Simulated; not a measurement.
# Mg(CCH)2 (C4H2Mg): one molecule under many settings

How do the results and run time of Mg(CCH)2 (C4H2Mg) respond when the settings are drawn wide?

Computed with an electronic-structure code, Gaussian basis. Level: the settings change from run to run.

## (1) The geometry

An earlier PBE-D4/def2-SVP relaxation fixed the geometry.

7 atoms, charge 0, spin multiplicity 1.

Atoms are counted from 1 here; the program's logs count them from 0.

Bond lengths: Mg1–C2 2.026 Å, Mg1–C5 2.026 Å, C2–C3 1.236 Å, C3–H4 1.084 Å, C5–C6 1.236 Å, C6–H7 1.084 Å. Angles: C2–Mg1–C5 179.8°, Mg1–C2–C3 179.8°, C2–C3–H4 179.9°, Mg1–C5–C6 179.8°, C5–C6–H7 179.9°.

Geometry (Å):

```mol
C4H2Mg
  3D, bonds by distance, orders not assigned

  7  6  0  0  0  0  0  0  0  0999 V2000
    0.0030    0.0061    0.0000 Mg  0  0
    0.0023   -0.0062    2.0262 C   0  0
   -0.0018   -0.0163    3.2625 C   0  0
   -0.0056   -0.0242    4.3461 H   0  0
    0.0003    0.0124   -2.0261 C   0  0
    0.0016    0.0136   -3.2625 C   0  0
    0.0003    0.0146   -4.3461 H   0  0
  1  2  8  0
  1  5  8  0
  2  3  8  0
  3  4  8  0
  5  6  8  0
  6  7  8  0
M  END
```

## (2) CCSD/def2-TZVPP

Options: a point charge of 1.00 e beside it, correlated electrons set to all, the search for lower states set to full.

in.yaml reads:

```yaml
crystal:
  periodic: [false, false, false]
  atoms:
    - {symbol: Mg, position_ang: [0.002966, 0.006064, 0.000020]}
    - {symbol: C, position_ang: [0.002335, -0.006180, 2.026158]}
    - {symbol: C, position_ang: [-0.001811, -0.016283, 3.262521]}
    - {symbol: H, position_ang: [-0.005572, -0.024154, 4.346078]}
    - {symbol: C, position_ang: [0.000255, 0.012358, -2.026125]}
    - {symbol: C, position_ang: [0.001587, 0.013588, -3.262535]}
    - {symbol: H, position_ang: [0.000250, 0.014608, -4.346127]}
basis:
  gaussian: {orbitals: def2-TZVPP, point_charges: [{charge: 1.00, position_ang: [2.542, -0.173, -0.661]}]}
hamiltonian: {xc: {name: HF}}
correlation: {method: ccsd, electrons: all}
scf: {lower_state_search: full}
```

The run is started by

```
> dft run in.yaml --threads 4 --pin off --events-out ev --progress --plain --max-ram 3916MiB
```

Standard output:

```text
Functional definition: HF
  name "HF"
  cite "Fock, Z. Phys. 61, 126 (1930) doi:10.1007/BF01340294"
  parent pbe
  exchange = exact_x
  correlation = 0
1206 factors; integrals over basis functions are off by at most 1.3e-3 eV
mean field evaluation 1: about -9579.4835 eV, gradient 3.7e1 eV
mean field evaluation 2: about -9579.7981 eV, gradient 3.6e1 eV
mean field evaluation 4: about -9583.6027 eV, gradient 4.0e0 eV
mean field evaluation 8: about -9583.6797 eV, gradient 5.5e-1 eV
mean field evaluation 16: about -9583.6845 eV, gradient 1.5e-6 eV
mean field -9583.68452109 eV, -352.1939100952 hartree, gradient 1.6e-6 eV, S^2 0.000000; 0 other end points of the search recorded, 0 dependent functions left out; unrestricted orbitals would lower it
reference -9583.68452109 eV, -352.1939100952 hartree; 19, 19 occupied and 165, 165 virtual orbitals, 1206 factors
second order -23.73779388 eV of doubles, -0.00000000 eV of singles
cycle   1  -23.52323852 eV  change    2.1e-1 eV  update   1.3e-1
cycle   2  -24.15723626 eV  change   -6.3e-1 eV  update   4.2e-2
cycle   3  -24.30947520 eV  change   -1.5e-1 eV  update   2.2e-2
cycle   4  -24.32219075 eV  change   -1.3e-2 eV  update   1.1e-2
cycle   5  -24.31938857 eV  change    2.8e-3 eV  update   4.8e-3
cycle   6  -24.32256953 eV  change   -3.2e-3 eV  update   2.3e-3
cycle   7  -24.32247607 eV  change    9.3e-5 eV  update   1.1e-3
cycle   8  -24.32160754 eV  change    8.7e-4 eV  update   4.3e-4
cycle   9  -24.32148696 eV  change    1.2e-4 eV  update   2.4e-4
cycle  10  -24.32151295 eV  change   -2.6e-5 eV  update   7.4e-5
cycle  11  -24.32142227 eV  change    9.1e-5 eV  update   3.3e-5
cycle  12  -24.32146232 eV  change   -4.0e-5 eV  update   1.8e-5
Total energy: -9608.00598341 eV, -353.0877073498 hartree
```

Run time: 27 s. Hardware: 4 threads of AMD EPYC 7R43, shared host; peak memory 2.5 GiB.

T1 0.014.

## (3) PBEsol/def2-mTZVPP

Options: a point charge of 1.00 e beside it, D3(BJ) dispersion, high accuracy.

in.yaml, as its differences from that of step 2:

```diff
@@ -11,5 +11,5 @@
 basis:
-  gaussian: {orbitals: def2-TZVPP, point_charges: [{charge: 1.00, position_ang: [2.542, -0.173, -0.661]}]}
-hamiltonian: {xc: {name: HF}}
-correlation: {method: ccsd, electrons: all}
-scf: {lower_state_search: full}
+  gaussian: {orbitals: def2-mTZVPP, point_charges: [{charge: 1.00, position_ang: [3.031, 0.460, 0.938]}]}
+hamiltonian: {xc: {name: PBEsol}, dispersion: d3bj}
+accuracy: high
+output: {forces: true}
```

The command is unchanged.

Standard output, shortened:

```text
Functional definition: PBEsol
  name "PBEsol"
  cite "Perdew et al., Phys. Rev. Lett. 100, 136406 (2008) doi:10.1103/PhysRevLett.100.136406"
  cite "Perdew, Burke & Ernzerhof, Phys. Rev. Lett. 77, 3865 (1996) doi:10.1103/PhysRevLett.77.3865"
  parent pbesol
[...]
1865 factors; integrals over basis functions are off by at most 4.2e-8 eV
[...]
mean field -9583.64957056 eV, -352.1926256869 hartree, gradient 4.7e-8 eV, S^2 0.000000; 0 other end points of the search recorded, 0 dependent functions left out
[...]
reference -9583.64957466 eV, -352.1926258376 hartree; 19, 19 occupied and 81, 81 virtual orbitals, 1865 factors
Total energy: -9583.70390218 eV, -352.1946223375 hartree
Atom 0 at     0.002966     0.006064     0.000020 Å, force    -1.540052    -0.232507    -0.569962 eV/Å
Atom 1 at     0.002335    -0.006180     2.026158 Å, force     1.195272     0.175745     0.691916 eV/Å
Atom 2 at    -0.001811    -0.016283     3.262521 Å, force     0.091182     0.022212    -0.851545 eV/Å
Atom 3 at    -0.005572    -0.024154     4.346078 Å, force    -0.133380    -0.020127    -0.135836 eV/Å
Atom 4 at     0.000255     0.012358    -2.026125 Å, force     0.454138     0.068755    -0.692763 eV/Å
Atom 5 at     0.001587     0.013588    -3.262535 Å, force     0.060868     0.008095     0.971104 eV/Å
Atom 6 at     0.000250     0.014608    -4.346127 Å, force    -0.067252    -0.009862     0.173854 eV/Å
Dipole moment:    -0.322565    -0.048660    -0.041341 e Å
```

Wall time 2.3 s (4 threads of AMD EPYC 7R43, shared host).

Largest force 1.659 eV/Å, dipole 1.58 D.

## (4) BLYP/def2-TZVPP

Options: coordinates scaled by 0.96, D4 dispersion.

in.yaml reads:

```yaml
crystal:
  periodic: [false, false, false]
  atoms:
    - {symbol: Mg, position_ang: [0.002847, 0.005822, 0.000019]}
    - {symbol: C, position_ang: [0.002242, -0.005933, 1.945112]}
    - {symbol: C, position_ang: [-0.001738, -0.015632, 3.132021]}
    - {symbol: H, position_ang: [-0.005349, -0.023188, 4.172235]}
    - {symbol: C, position_ang: [0.000244, 0.011864, -1.945080]}
    - {symbol: C, position_ang: [0.001523, 0.013044, -3.132034]}
    - {symbol: H, position_ang: [0.000240, 0.014024, -4.172282]}
basis:
  gaussian: {orbitals: def2-TZVPP}
hamiltonian: {xc: {name: BLYP}, dispersion: d4}
scf: {omitted_lower_state_checks: [starts]}
output: {forces: true}
```

Launched as before.

Standard output, shortened:

```text
Functional definition: BLYP
  name "BLYP"
  cite "Becke, Phys. Rev. A 38, 3098 (1988) doi:10.1103/PhysRevA.38.3098"
  cite "Lee, Yang & Parr, Phys. Rev. B 37, 785 (1988) doi:10.1103/PhysRevB.37.785"
[...]
1126 factors; their error is unknown
[...]
mean field -9621.78371325 eV, -353.5940295829 hartree, gradient 2.9e-5 eV, S^2 0.000000; 0 other end points of the search recorded, 0 dependent functions left out
[...]
reference -9621.78407430 eV, -353.5940428509 hartree; 19, 19 occupied and 165, 165 virtual orbitals, 1126 factors
Total energy: -9622.03343947 eV, -353.6032068521 hartree
Atom 0 at     0.002847     0.005822     0.000019 Å, force     0.000706     0.001785     0.000317 eV/Å
Atom 1 at     0.002242    -0.005933     1.945112 Å, force     0.011006     0.023091    -2.677600 eV/Å
Atom 2 at    -0.001738    -0.015632     3.132021 Å, force    -0.008241    -0.019287     2.627935 eV/Å
Atom 3 at    -0.005349    -0.023188     4.172235 Å, force    -0.003418    -0.009848     1.185834 eV/Å
Atom 4 at     0.000244     0.011864    -1.945080 Å, force    -0.000195    -0.000346     2.677435 eV/Å
Atom 5 at     0.001523     0.013044    -3.132034 Å, force    -0.001613     0.003156    -2.628104 eV/Å
Atom 6 at     0.000240     0.014024    -4.172282 Å, force     0.001754     0.001449    -1.185818 eV/Å
Dipole moment:     0.000457     0.001319    -0.000012 e Å
Checks for a lower state left out: starts
```

It took 1.4 s on 4 threads of AMD EPYC 7R43, shared host.

Largest force 2.678 eV/Å, dipole 0.01 D.

## (5) RPA/def2-TZVPP

in.yaml reads:

```yaml
crystal:
  periodic: [false, false, false]
  atoms:
    - {symbol: Mg, position_ang: [0.002966, 0.006064, 0.000020]}
    - {symbol: C, position_ang: [0.002335, -0.006180, 2.026158]}
    - {symbol: C, position_ang: [-0.001811, -0.016283, 3.262521]}
    - {symbol: H, position_ang: [-0.005572, -0.024154, 4.346078]}
    - {symbol: C, position_ang: [0.000255, 0.012358, -2.026125]}
    - {symbol: C, position_ang: [0.001587, 0.013588, -3.262535]}
    - {symbol: H, position_ang: [0.000250, 0.014608, -4.346127]}
basis:
  gaussian: {orbitals: def2-TZVPP}
hamiltonian: {xc: {name: r2SCAN}}
correlation: {method: rpa}
```

The command is unchanged.

Standard output, shortened:

```text
Functional definition: r2SCAN
  name "r2SCAN"
  cite "Furness, Kaplan, Ning, Perdew & Sun, J. Phys. Chem. Lett. 11, 8208 (2020) doi:10.1021/acs.jpclett.0c02405"
  cite "Furness, Kaplan, Ning, Perdew & Sun, J. Phys. Chem. Lett. 11, 9248 (2020) doi:10.1021/acs.jpclett.0c03077"
  parent r2scan
[...]
1206 factors; integrals over basis functions are off by at most 1.3e-3 eV
[...]
mean field -9619.69892315 eV, -353.5174149595 hartree, gradient 9.3e-7 eV, S^2 0.000000; 0 other end points of the search recorded, 0 dependent functions left out
5 core orbitals not correlated: weight in the atoms' cores, before any rotation towards them, 1.000 or more for the frozen orbitals, at most 0.000 for the correlated occupied ones
reference -9583.10498132 eV, -352.1726124018 hartree; 14, 14 occupied and 165, 165 virtual orbitals, 1206 factors
Total energy: -9615.58822757 eV, -353.3663496836 hartree
```

It took 3.7 s on 4 threads of AMD EPYC 7R43, shared host.

## (6) The runs in one table

| level | charge | multiplicity | geometry | functions | energy (eV) | time |
| --- | --- | --- | --- | --- | --- | --- |
| CCSD/def2-TZVPP | 0 | 1 | relaxed, point charge | 184 | -9608.006 | 27 s |
| PBEsol/def2-mTZVPP | 0 | 1 | relaxed, point charge | 100 | -9583.704 | 2.3 s |
| BLYP/def2-TZVPP | 0 | 1 | scaled | 184 | -9622.033 | 1.4 s |
| RPA/def2-TZVPP | 0 | 1 | relaxed | 184 | -9615.588 | 3.7 s |

## (7) Outcome

```
quantity                   value
    runs                       4
quickest  BLYP/def2-TZVPP, 1.4 s
 slowest   CCSD/def2-TZVPP, 27 s
```

**Reading.** The runs differ in state or geometry as well as level, so their energies can't be set against each other. CCSD/def2-TZVPP took 19 times as long as BLYP/def2-TZVPP. The jobs differ in tasks and options as well as level.
